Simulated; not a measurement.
# TlBi2: other elements on the same sites, part 3 of 3

The structure type of TlBi2 is kept and its elements are changed: Bi → P, Tl → B; Bi → N, Tl → Ga. Wanted are volume, gap and formation energy of each.

DFT PBE, scalar-relativistic, plane waves, PAW.

## Step 8: Rough relaxation on the coarse mesh (GaN2)

File input.yaml:

```yaml
crystal:
  lattice:
    - [4.1196529795, 0.0, 0.0]
    - [-2.0598264897, 3.567724135, 0.0]
    - [0.0, 0.0, 2.4262745804]
  atoms:
    - { symbol: Ga, position: [0.0, 0.0, 0.0] }
    - { symbol: "N", position: [0.6666666667, 0.3333333333, 0.5] }
    - { symbol: "N", position: [0.3333333333, 0.6666666667, 0.5] }
basis:
  ecutwfc: 420
kpoints:
  mp_grid: { grid: [6, 6, 8] }
hamiltonian:
  xc: pbe
scf:
  occupations: { method: gaussian, width: 0.1 }
output:
  forces: true
  stress: true
  eigenvalues: true
relax:
  adjacent_minimum: "off"
  f_tol: 0.05
  max_steps: 60
  cell: { stress_tol: 0.5 }
```

The program printed:

```text
Warning: RAYON_NUM_THREADS=1 ignored (pool sized by the plan → 1); use --threads N
Engine: dft, x86_64-unknown-linux-gnu
Pseudopotentials: kind: paw
Pseudopotential: Ga, paw, valence charge 13, recommended cutoff 420 eV (normal), Ga.paw
Pseudopotential: N, paw, valence charge 5, recommended cutoff 420 eV (normal), N.paw
Functional definition: PBE
  parameter kappa = 0.804
  parameter beta = 0.06672455060314922
  exchange = pbe_x(kappa = kappa, mu = beta*pi^2/3)
  correlation = pbe_c(beta = beta)
Crystal: 3 atoms, lattice volume = 35.661 Å³
Basis set: ecut = 420 eV, 669 PW (Γ), exchange–correlation on 60×60×36 points (8 copies of the dense FFT grid, shifted against one another)
Bands: 16, of which v1, the nominal top of the filled ones, is band 12 counted from 1 (11 counted from 0)
Symmetry: 24 space group operations
Space group: P6/mmm (ITA 191), of the structure as read, at distance tolerance 3.3e-5 Å
k-points: 35 of 288
Non-local potential: Ga, projectors of the file, l = 0: 2, l = 1: 2, l = 2: 3, l = 3: 1
Non-local potential: N, projectors of the file, l = 0: 2, l = 1: 2, l = 2: 1
PAW form: soft (Blöchl's): semilocal exchange-correlation on the pseudo side does not see the compensation charge
PAW one-centre angular grid: Ga, 590 points (default); XC on 64 Gauss nodes
PAW one-centre angular grid: N, 110 points (default); XC on 64 Gauss nodes
Initial density: superposition of atomic densities (neutral atoms: chi_scale 0, normalization atom), corrected by the library's trained network
Initial wavefunctions: pseudopotential atomic-orbital guess
Functional: x = pbe(κ = 0.804, μ = 0.2195149727645171), c = pbe(β = 0.06672455060314922)
SCF iter   1: F=—  HF=-4543.327110 eV  |F-HF|=—  |Δ(HF+E_count)|=         —  Δρ=9.43e-3  dr2=4.08e-2  ethr=1.77e-3  ⟨swp⟩=4.7  Hψ=2463  notcnv=0
preconditioner: auto → none  [metal: Δε(μ)=0.013 eV  Ē_g=13.117 eV  σ=0.100 eV  W_gap=0.07  n_scr=6 (ndim 8)  ℏωp=29.8 eV  f_vac=0.000  D(μ)=1.57/eV (n_scr^D=8)  sad-step TF]
SCF iter   2: F=—  HF=-4543.321946 eV  |F-HF|=—  |Δ(HF+E_count)|=   5.16e-3  Δρ=6.42e-3  dr2=1.89e-2  ethr=1.77e-4  ⟨swp⟩=1.1  Hψ=843  notcnv=0
SCF iter   3: F=—  HF=-4543.318509 eV  |F-HF|=—  |Δ(HF+E_count)|=   3.44e-3  Δρ=1.43e-3  dr2=5.30e-4  ethr=8.23e-5  ⟨swp⟩=2.7  Hψ=974  notcnv=0
SCF iter   4: F=—  HF=-4543.317915 eV  |F-HF|=—  |Δ(HF+E_count)|=   5.94e-4  Δρ=3.97e-4  dr2=1.86e-5  ethr=2.30e-6  ⟨swp⟩=2.2  Hψ=912  notcnv=0
SCF iter   5: F=—  HF=-4543.317929 eV  |F-HF|=—  |Δ(HF+E_count)|=   1.34e-5  Δρ=7.54e-5  dr2=2.12e-6  ethr=8.07e-8  ⟨swp⟩=2.0  Hψ=935  notcnv=0
SCF iter   6: F=—  HF=-4543.317929 eV  |F-HF|=—  |Δ(HF+E_count)|=   5.04e-7  Δρ=2.19e-5  dr2=1.17e-7  ethr=9.23e-9  ⟨swp⟩=2.0  Hψ=936  notcnv=0
SCF iter   7: F=-4543.317929 eV  HF=-4543.317929 eV  |F-HF|=1.78e-8  |Δ(HF+E_count)|=   9.11e-9  Δρ=8.49e-6  dr2=2.18e-8  ethr=4.35e-10  ⟨swp⟩=4.8  Hψ=1827  notcnv=0
SCF 1 converged in 7 iterations: F = -4543.317929 eV  dr2 = 2.18e-8
relax step   1: F+E_penalty+E_count = -4543.31792933 eV  Δ(F+E_penalty+E_count) = +0.000e0 eV  max|allowed force component| = 2.344e-16 eV/Å  Δτ_max = 0.0000 Å  P = -16.572 GPa  Ω = 35.661 Å³  (7 SCF iters, dr2 threshold 1.00e-7 eV, accepted)
Crystal: 3 atoms, lattice volume = 31.840 Å³
Basis set: ecut = 420 eV, 621 PW (Γ), exchange–correlation on 60×60×36 points (8 copies of the dense FFT grid, shifted against one another)
Initial density: handed on by an earlier stage of this run
Initial wavefunctions: those handed on with the density
iter 1 solved again at ethr=1.34e-4 eV; its pass at ethr=3.10e-3 eV (dr2=3.07e-2 eV) is discarded
SCF iter   1: F=—  HF=-4543.706012 eV  |F-HF|=—  |Δ(HF+E_count)|=         —  Δρ=1.30e-2  dr2=3.04e-2  ethr=1.34e-4  ⟨swp⟩=1.3  Hψ=3487  notcnv=0
preconditioner: auto → none  [metal: Δε(μ)=0.044 eV  Ē_g=13.892 eV  σ=0.100 eV  W_gap=0.24  n_scr=6 (ndim 8)  ℏωp=31.6 eV  f_vac=0.000  D(μ)=1.55/eV (n_scr^D=8)]
SCF iter   2: F=—  HF=-4543.698342 eV  |F-HF|=—  |Δ(HF+E_count)|=   7.67e-3  Δρ=4.27e-3  dr2=3.00e-3  ethr=1.32e-4  ⟨swp⟩=2.2  Hψ=960  notcnv=0
SCF iter   3: F=—  HF=-4543.697728 eV  |F-HF|=—  |Δ(HF+E_count)|=   6.13e-4  Δρ=8.98e-4  dr2=1.17e-4  ethr=1.31e-5  ⟨swp⟩=2.8  Hψ=1017  notcnv=0
SCF iter   4: F=—  HF=-4543.697689 eV  |F-HF|=—  |Δ(HF+E_count)|=   3.97e-5  Δρ=2.57e-4  dr2=1.03e-5  ethr=5.07e-7  ⟨swp⟩=2.0  Hψ=830  notcnv=0
SCF iter   5: F=—  HF=-4543.697689 eV  |F-HF|=—  |Δ(HF+E_count)|=   3.73e-7  Δρ=5.14e-5  dr2=4.83e-7  ethr=4.46e-8  ⟨swp⟩=2.4  Hψ=896  notcnv=0
SCF iter   6: F=-4543.697689 eV  HF=-4543.697689 eV  |F-HF|=6.75e-9  |Δ(HF+E_count)|=   1.91e-7  Δρ=5.11e-6  dr2=8.05e-9  ethr=1.30e-9  ⟨swp⟩=5.3  Hψ=2547  notcnv=0
SCF 2 converged in 6 iterations: F = -4543.697689 eV  dr2 = 8.05e-9
relax step   2: F+E_penalty+E_count = -4543.69768924 eV  Δ(F+E_penalty+E_count) = -3.798e-1 eV  max|allowed force component| = 5.690e-16 eV/Å  Δτ_max = 0.0000 Å  P = -7.324 GPa  Ω = 31.840 Å³  energy of the carried Pulay correction = +1.330e-2 eV  (6 SCF iters, dr2 threshold 3.00e-7 eV, accepted)
Crystal: 3 atoms, lattice volume = 29.122 Å³
Basis set: ecut = 420 eV, 585 PW (Γ), exchange–correlation on 60×60×36 points (8 copies of the dense FFT grid, shifted against one another)
iter 1 solved again at ethr=4.16e-4 eV; its pass at ethr=3.10e-3 eV (dr2=9.57e-2 eV) is discarded
SCF iter   1: F=—  HF=-4543.974428 eV  |F-HF|=—  |Δ(HF+E_count)|=         —  Δρ=2.11e-2  dr2=9.59e-2  ethr=4.16e-4  ⟨swp⟩=1.1  Hψ=4142  notcnv=0
preconditioner: auto → none  [metal: Δε(μ)=0.064 eV  Ē_g=14.483 eV  σ=0.100 eV  W_gap=0.34  n_scr=8 (ndim 8)  ℏωp=33.0 eV  f_vac=0.000  D(μ)=0.67/eV (n_scr^D=6)]
SCF iter   2: F=—  HF=-4543.949390 eV  |F-HF|=—  |Δ(HF+E_count)|=   2.50e-2  Δρ=7.11e-3  dr2=8.14e-3  ethr=4.16e-4  ⟨swp⟩=2.7  Hψ=939  notcnv=0
SCF iter   3: F=—  HF=-4543.947558 eV  |F-HF|=—  |Δ(HF+E_count)|=   1.83e-3  Δρ=1.42e-3  dr2=3.08e-4  ethr=3.54e-5  ⟨swp⟩=2.5  Hψ=956  notcnv=0
SCF iter   4: F=—  HF=-4543.947447 eV  |F-HF|=—  |Δ(HF+E_count)|=   1.11e-4  Δρ=4.79e-4  dr2=2.15e-5  ethr=1.34e-6  ⟨swp⟩=2.4  Hψ=1032  notcnv=0
SCF iter   5: F=—  HF=-4543.947459 eV  |F-HF|=—  |Δ(HF+E_count)|=   1.21e-5  Δρ=2.21e-4  dr2=5.51e-6  ethr=9.34e-8  ⟨swp⟩=2.0  Hψ=774  notcnv=0
SCF iter   6: F=—  HF=-4543.947458 eV  |F-HF|=—  |Δ(HF+E_count)|=   1.49e-6  Δρ=4.96e-5  dr2=3.18e-7  ethr=2.40e-8  ⟨swp⟩=2.5  Hψ=951  notcnv=0
SCF iter   7: F=-4543.947458 eV  HF=-4543.947458 eV  |F-HF|=1.38e-8  |Δ(HF+E_count)|=   1.07e-7  Δρ=6.07e-6  dr2=7.91e-9  ethr=1.30e-9  ⟨swp⟩=6.3  Hψ=2757  notcnv=0
SCF 3 converged in 7 iterations: F = -4543.947458 eV  dr2 = 7.91e-9
relax step   3: F+E_penalty+E_count = -4543.94745757 eV  Δ(F+E_penalty+E_count) = -2.498e-1 eV  max|allowed force component| = 6.168e-17 eV/Å  Δτ_max = 0.0000 Å  P = +2.654 GPa  Ω = 29.122 Å³  energy of the carried Pulay correction = +2.390e-2 eV  (7 SCF iters, dr2 threshold 3.00e-7 eV, accepted)
[... from here on, the SCF cycles and remarks between the steps are left out ...]
relax step   4: F+E_penalty+E_count = -4544.15047113 eV  Δ(F+E_penalty+E_count) = -2.030e-1 eV  max|allowed force component| = 4.626e-18 eV/Å  Δτ_max = 0.0000 Å  P = +10.046 GPa  Ω = 27.897 Å³  energy of the carried Pulay correction = +2.930e-2 eV  (6 SCF iters, dr2 threshold 3.00e-7 eV, accepted)
relax step   5: F+E_penalty+E_count = -4544.31796647 eV  Δ(F+E_penalty+E_count) = -1.675e-1 eV  max|allowed force component| = 1.110e-16 eV/Å  Δτ_max = 0.0000 Å  P = +5.259 GPa  Ω = 28.543 Å³  energy of the carried Pulay correction = +2.703e-2 eV  (6 SCF iters, dr2 threshold 3.00e-7 eV, accepted)
relax step   6: F+E_penalty+E_count = -4544.41494268 eV  Δ(F+E_penalty+E_count) = -9.698e-2 eV  max|allowed force component| = 2.961e-16 eV/Å  Δτ_max = 0.0000 Å  P = +5.163 GPa  Ω = 28.833 Å³  energy of the carried Pulay correction = +2.625e-2 eV  (6 SCF iters, dr2 threshold 3.00e-7 eV, accepted)
relax step   7: F+E_penalty+E_count = -4544.44849990 eV  Δ(F+E_penalty+E_count) = -3.356e-2 eV  max|allowed force component| = 1.480e-16 eV/Å  Δτ_max = 0.0000 Å  P = +0.121 GPa  Ω = 29.885 Å³  energy of the carried Pulay correction = +2.239e-2 eV  (7 SCF iters, dr2 threshold 3.00e-7 eV, accepted)
relax step   8: F+E_penalty+E_count = -4544.45402336 eV  Δ(F+E_penalty+E_count) = -5.523e-3 eV  max|allowed force component| = 7.278e-16 eV/Å  Δτ_max = 0.0000 Å  P = -1.654 GPa  Ω = 30.248 Å³  energy of the carried Pulay correction = +2.127e-2 eV  (6 SCF iters, dr2 threshold 3.00e-7 eV, accepted)
relax step   9: F+E_penalty+E_count = -4544.45819041 eV  Δ(F+E_penalty+E_count) = -4.167e-3 eV  max|allowed force component| = 7.401e-16 eV/Å  Δτ_max = 0.0000 Å  P = +0.134 GPa  Ω = 29.875 Å³  energy of the carried Pulay correction = +2.257e-2 eV  (6 SCF iters, dr2 threshold 3.00e-7 eV, accepted)
relax step  10: F+E_penalty+E_count = -4544.45863705 eV  Δ(F+E_penalty+E_count) = -4.466e-4 eV  max|allowed force component| = 4.256e-16 eV/Å  Δτ_max = 0.0000 Å  P = +0.029 GPa  Ω = 29.904 Å³  energy of the carried Pulay correction = +2.252e-2 eV  (6 SCF iters, dr2 threshold 3.00e-7 eV, accepted)
relax step  11: F+E_penalty+E_count = -4544.54253318 eV  Δ(F+E_penalty+E_count) = -8.390e-2 eV  max|allowed force component| = 4.533e-16 eV/Å  Δτ_max = 0.0000 Å  P = +2.451 GPa  Ω = 29.904 Å³  stress off target by 7.58e0 GPa  SCF on the basis re-selected at this cell (its energy is not comparable with the rows above)  (6 SCF iters)
relax step  12: F+E_penalty+E_count = -4544.56380436 eV  Δ(F+E_penalty+E_count) = -2.127e-2 eV  max|allowed force component| = 4.934e-16 eV/Å  Δτ_max = 0.0000 Å  P = +1.245 GPa  Ω = 30.371 Å³  energy of the carried Pulay correction = -2.398e-3 eV  (6 SCF iters, dr2 threshold 3.00e-7 eV, accepted)
relax step  13: F+E_penalty+E_count = -4544.56650385 eV  Δ(F+E_penalty+E_count) = -2.699e-3 eV  max|allowed force component| = 5.181e-16 eV/Å  Δτ_max = 0.0000 Å  P = +0.229 GPa  Ω = 30.725 Å³  energy of the carried Pulay correction = -3.990e-3 eV  (6 SCF iters, dr2 threshold 3.00e-7 eV, accepted)
relax step  14: F+E_penalty+E_count = -4544.56633230 eV  Δ(F+E_penalty+E_count) = +1.716e-4 eV  max|allowed force component| = 6.661e-16 eV/Å  Δτ_max = 0.0000 Å  P = -0.019 GPa  Ω = 30.829 Å³  energy of the carried Pulay correction = -4.483e-3 eV  (6 SCF iters, dr2 threshold 3.00e-7 eV, accepted)
relax step  15: F+E_penalty+E_count = -4544.57329785 eV  Δ(F+E_penalty+E_count) = -6.966e-3 eV  max|allowed force component| = 7.155e-16 eV/Å  Δτ_max = 0.0000 Å  P = +0.290 GPa  Ω = 30.829 Å³  stress off target by 7.79e-1 GPa  SCF on the basis re-selected at this cell (its energy is not comparable with the rows above)  (6 SCF iters)
relax step  16: F+E_penalty+E_count = -4544.57304975 eV  Δ(F+E_penalty+E_count) = +2.481e-4 eV  max|allowed force component| = 2.961e-16 eV/Å  Δτ_max = 0.0000 Å  P = +0.000 GPa  Ω = 30.973 Å³  energy of the carried Pulay correction = -7.315e-4 eV  (6 SCF iters, dr2 threshold 3.00e-7 eV, accepted)
iter 1 solved again at ethr=9.91e-9 eV; its pass at ethr=3.10e-3 eV (dr2=2.28e-6 eV) is discarded
SCF iter   1: F=—  HF=-4544.573832 eV  |F-HF|=—  |Δ(HF+E_count)|=         —  Δρ=2.36e-4  dr2=4.61e-7  ethr=9.91e-9  ⟨swp⟩=3.0  Hψ=4096  notcnv=0
preconditioner: auto → none  [metal: Δε(μ)=0.053 eV  Ē_g=14.436 eV  σ=0.100 eV  W_gap=0.29  n_scr=8 (ndim 8)  ℏωp=32.0 eV  f_vac=0.000  D(μ)=2.60/eV (n_scr^D=26)]
SCF iter   2: F=—  HF=-4544.573859 eV  |F-HF|=—  |Δ(HF+E_count)|=   2.78e-5  Δρ=1.18e-4  dr2=1.11e-7  ethr=2.00e-9  ⟨swp⟩=2.1  Hψ=967  notcnv=0
SCF iter   3: F=—  HF=-4544.573880 eV  |F-HF|=—  |Δ(HF+E_count)|=   2.09e-5  Δρ=7.28e-6  dr2=3.38e-9  ethr=4.81e-10  ⟨swp⟩=2.6  Hψ=982  notcnv=0
iter 4 did not close the SCF: its close was put off for the readings that it lacked (scf_convergence_deferred on its scf_iter line)
SCF iter   4: F=-4544.573880 eV  HF=-4544.573880 eV  |F-HF|=7.02e-10  |Δ(HF+E_count)|=   5.65e-8  Δρ=1.30e-6  dr2=1.39e-10  ethr=1.47e-11  ⟨swp⟩=2.0  Hψ=913  notcnv=0
iter 5 did not close the SCF: its close was put off for the readings that it lacked (scf_convergence_deferred on its scf_iter line)
SCF iter   5: F=-4544.573880 eV  HF=-4544.573880 eV  |F-HF|=1.36e-11  |Δ(HF+E_count)|=  7.78e-10  Δρ=2.89e-7  dr2=1.34e-11  ethr=1.00e-12  ⟨swp⟩=2.1  Hψ=775  notcnv=0
SCF iter   6: F=-4544.573880 eV  HF=-4544.573880 eV  |F-HF|=0.00e0  |Δ(HF+E_count)|=  1.64e-11  Δρ=4.47e-8  dr2=2.97e-13  ethr=1.00e-12  ⟨swp⟩=1.5  Hψ=1295  notcnv=0
SCF 17 converged in 6 iterations: F = -4544.573880 eV  dr2 = 2.97e-13
relax step  17: F+E_penalty+E_count = -4544.57388044 eV  Δ(F+E_penalty+E_count) = -8.307e-4 eV  max|allowed force component| = 1.480e-16 eV/Å  Δτ_max = 0.0000 Å  P = +0.020 GPa  Ω = 30.973 Å³  stress off target by 1.02e-1 GPa  SCF on the basis re-selected at this cell (its energy is not comparable with the rows above)  (6 SCF iters)
basis re-selected at this cell: Δ(F+E_penalty+E_count) = -8.307e-4 eV, ΔP = +0.020 GPa vs the last step (what re-selecting the basis moved, of the pressure what is left beyond the Pulay correction that the steps carried, after the strain that the cell walked since its last selection, with what the two solves' SCF thresholds leave and, on support functions, any second-order correction that the steps lacked; it is no measure of the basis error at this ecutwfc). This SCF's stress stands 1.02e-1 GPa from its target on what of the cell is left free (relax.cell.stress_tol is 5.00e-1 GPa) and its largest allowed force component is 1.48e-16 eV/Å (relax.f_tol is 5.00e-2 eV/Å): within both
SCF converged after 6 iterations
Free energy (F): -4544.573880 eV
Harris-Foulkes:  -4544.573880 eV  (|F-HF|=0.00e0)
Internal energy: -4544.560865 eV  (E = F + TS)
E sigma→0 (E₀):  -4544.567373 eV
Entropy (-TS):   -0.013016 eV (-4.339 meV/atom)
Fermi energy:    10.188605 eV
--- Per-component energies (eV) ---
  E_band       = -5.394350
  E_kinetic    = 359.773147
  E_local      = -1967.707259  (includes V_loc(G=0)·N_el)
  E_nonlocal   = 521.116200
  E_hartree    = 867.812036
  E_xc         = -185.431255
  E_vxc        = -205.576301  (∫ρ·V_xc dr)
  E_paw        = -2241.608299  (= ΣΔE_a)
  E_vpaw       = -448.624226  (= ΣTr[D̂ρ^β])
  E_aug_tail   = 0.000023  (compensation charges beyond the density's cutoff)
  E_ewald      = -1898.515458
  E_smearing   = -0.013016  (= −TS)
  E_closure    = -0.000000  (closes the sum)
  Σ components = -4544.573880   (vs F -4544.573880, Δ=0.00e0)
--- Forces (eV/Å), atoms counted from 1 ---
  atom   1  Ga     0.00000000    -0.00000000     0.00000000
  atom   2  N     -0.00000000     0.00000000    -0.00000000
  atom   3  N      0.00000000     0.00000000     0.00000000
  max |Σ_I F_I| component: 1.05e-30 eV/Å
--- Stress (GPa, compression-positive) ---
       -0.021362       0.000000       0.000000
        0.000000      -0.021362       0.000000
        0.000000       0.000000       0.101891
  P = ⅓ Tr σ = 0.0197 GPa (0.197 kbar)
--- Band table (eV; the first three rows and the last of 35) ---
  k-point 0: bands = ["-8.1301", "-4.7331", "-4.6540", "-4.6540", "-4.5649", "-4.5649", "0.7513", "5.5976", "5.5976", "6.2432", "7.7281", "9.6752", "9.6752", "11.3971", "18.3894", "20.5875"]
  k-point 1: bands = ["-8.0123", "-4.7117", "-4.6486", "-4.6486", "-4.5783", "-4.5783", "0.7995", "4.7355", "5.6279", "5.6279", "9.1783", "9.8278", "9.8278", "11.1958", "18.2813", "20.2623"]
  k-point 2: bands = ["-7.7024", "-4.6604", "-4.6355", "-4.6355", "-4.6102", "-4.6102", "0.9202", "2.8953", "5.7025", "5.7025", "10.2302", "10.2302", "10.7247", "10.9531", "17.4002", "19.4430"]
  k-point 34: bands = ["-5.3196", "-5.3196", "-4.5996", "-4.5996", "-4.5117", "-3.3062", "-3.3062", "2.5072", "5.5764", "5.5764", "7.7995", "10.0969", "10.0969", "14.4875", "15.1781", "17.9379"]
--- Relaxed structure (14 steps of the walk, 14 accepted, 3 SCFs on fresh bases) ---
  F+E_penalty+E_count = -4544.57388044 eV   max|allowed force component| = 1.480e-16 eV/Å   (the final SCF, on the basis selected at the relaxed cell)
  cell:  # Å, volume = 30.9726 Å³
    - [3.4064626650184247, -2.386999482091404e-11, 4.379041739495369e-33]
    - [-1.7032313324885404, 2.9500832049611314, -1.0198248954679015e-34]
    - [2.4843981632473433e-33, 1.8455529212694547e-33, 3.082052224032973]
  atoms:
    - { symbol: Ga, position: [-8.031255123228012e-34, -3.043986741518652e-34, -1.7856620609952145e-34] }
    - { symbol: N, position: [0.6666666666666667, 0.3333333333333333, 0.5000000000000001] }
    - { symbol: N, position: [0.33333333333333337, 0.6666666666666666, 0.5000000000000001] }
```

Wall time 7.8 s (1 thread of an x86-64 CPU, shared host); peak memory 0.36 GiB.

The steps of the relaxation:

```csv
step,energy from step 1 (eV/cell),largest force component (eV/Å),pressure (GPa),volume (Å³)
1,0.0000,0.0000,-16.57,35.66
2,-0.3798,0.0000,-7.32,31.84
3,-0.6295,0.0000,2.65,29.12
4,-0.8325,0.0000,10.05,27.90
5,-1.0000,0.0000,5.26,28.54
6,-1.0970,0.0000,5.16,28.83
7,-1.1306,0.0000,0.12,29.88
8,-1.1361,0.0000,-1.65,30.25
9,-1.1403,0.0000,0.13,29.88
10,-1.1407,0.0000,0.03,29.90
11,-1.2246,0.0000,2.45,29.90
12,-1.2459,0.0000,1.25,30.37
13,-1.2486,0.0000,0.23,30.72
14,-1.2484,0.0000,-0.02,30.83
15,-1.2554,0.0000,0.29,30.83
16,-1.2551,0.0000,0.00,30.97
17,-1.2560,0.0000,0.02,30.97
```

Step 1 is the start. Steps 11, 15, 17 each repeat the geometry before them on a plane-wave basis chosen anew, so the energy can jump there without any move.

|  | before | after | change |
| --- | --- | --- | --- |
| a (Å) | 4.120 | 3.406 | -17.3 % |
| b (Å) | 4.120 | 3.406 | -17.3 % |
| c (Å) | 2.426 | 3.082 | +27.0 % |
| volume (Å³/atom) | 11.89 | 10.32 | -13.1 % |
| shortest distance (Å) | 2.378 | 1.967 | -17.3 % |
| space group (0.01 Å) | P6/mmm | P6/mmm | same |

Forces and stress were held to the start's 24 operations: a distortion of lower symmetry was not tested.

## Step 9: The relaxation (GaN2)

File input.yaml:

```yaml
crystal:
  lattice:
    - [3.406462665, 0.0, 0.0]
    - [-1.7032313325, 2.950083205, 0.0]
    - [0.0, 0.0, 3.082052224]
  atoms:
    - { symbol: Ga, position: [0.0, 0.0, 0.0] }
    - { symbol: "N", position: [0.6666666667, 0.3333333333, 0.5] }
    - { symbol: "N", position: [0.3333333333, 0.6666666667, 0.5] }
basis:
  ecutwfc: 420
kpoints:
  mp_grid: { grid: [15, 15, 14] }
hamiltonian:
  xc: pbe
scf:
  occupations: { method: gaussian, width: 0.1 }
output:
  forces: true
  stress: true
  eigenvalues: true
relax:
  adjacent_minimum: "off"
  f_tol: 0.01
  max_steps: 60
  cell: { stress_tol: 0.1 }
```

The program printed, shortened:

```text
Warning: RAYON_NUM_THREADS=1 ignored (pool sized by the plan → 1); use --threads N
[...]
[... 4 set-up lines as earlier in the session ...]
[...]
Crystal: 3 atoms, lattice volume = 30.973 Å³
[...]
  F+E_penalty+E_count = -4544.63245320 eV   max|allowed force component| = 5.181e-16 eV/Å   (the final SCF, on the basis selected at the relaxed cell)
  cell:  # Å, volume = 30.8534 Å³
    - [3.4032236890323206, 0.0, 0.0]
    - [-1.7016118445161603, 2.9472781694629826, 0.0]
    - [0.0, 0.0, 3.076034570054481]
  atoms:
    - { symbol: Ga, position: [-4.973712445594436e-35, 1.3600816560196466e-35, 0.0] }
    - { symbol: N, position: [0.6666666666666666, 0.3333333333333333, 0.5] }
    - { symbol: N, position: [0.3333333333333333, 0.6666666666666666, 0.5] }
```

It took 7 s on 1 thread of an x86-64 CPU, shared host; peak memory 0.44 GiB.

Step by step:

```
step  E - E(step 1) (eV/cell)  largest force component (eV/Å)  pressure (GPa)  volume (Å³)
   1                   0.0000                          0.0000           -0.44        30.97
   2                  -0.0004                          0.0000           -0.11        30.89
   3                  -0.0006                          0.0000            0.00        30.85
   4                  -0.0002                          0.0000           -0.02        30.85
```

Step 1 is the start. Step 4 repeats the geometry before it on a plane-wave basis chosen anew for that cell, so its energy need not be comparable with the rows above.

|  | before | after | change |
| --- | --- | --- | --- |
| a (Å) | 3.406 | 3.403 | -0.1 % |
| b (Å) | 3.406 | 3.403 | -0.1 % |
| c (Å) | 3.082 | 3.076 | -0.2 % |
| volume (Å³/atom) | 10.32 | 10.28 | -0.4 % |
| shortest distance (Å) | 1.967 | 1.965 | -0.1 % |
| space group (0.01 Å) | P6/mmm | P6/mmm | same |

Forces and stress were held to the start's 24 operations: a distortion of lower symmetry was not tested.

## Step 10: Side by side

```
           swap  formula  volume (Å³/atom)  a (Å)  b (Å)  c (Å)  gap (eV)   space group  ΔH_f (eV/atom)
           none    TlBi2             32.58  5.765  5.765  3.395     metal  P6/mmm (191)          -0.017
 Bi → P, Tl → B      BP2             11.88  4.187  4.187  2.346     metal  P6/mmm (191)           1.260
Bi → N, Tl → Ga     GaN2             10.28  3.403  3.403  3.076     metal  P6/mmm (191)           2.139
```

Lengths are those of the computed cell. Formation energies count from the elements' standard states in the same functional (gases as molecules), at zero temperature and without zero-point motion.

## Step 11: Outcome

This closing draws on all 3 parts.

| quantity | value |
| --- | --- |
| Bi → P, Tl → B (BP2) | 11.88 Å³/atom, gap none (metal), ΔH_f +1.26 eV/atom |
| Bi → N, Tl → Ga (GaN2) | 10.28 Å³/atom, gap none (metal), ΔH_f +2.14 eV/atom |

The volume per atom runs from -68.4 % (GaN2) to -63.5 % (BP2) against the relaxed parent. All of them are metals at this level. TlBi2 has the lowest formation energy in this structure (-0.02 eV/atom). BP2 and GaN2 lie above the elements, so they would not form from them in this structure. A negative value alone does not show stability: other structures and competing compounds were not computed. The runs treat Bi, Tl without spin-orbit coupling. The final runs have no spin polarisation, so no magnetic state was tried and one may lie lower.
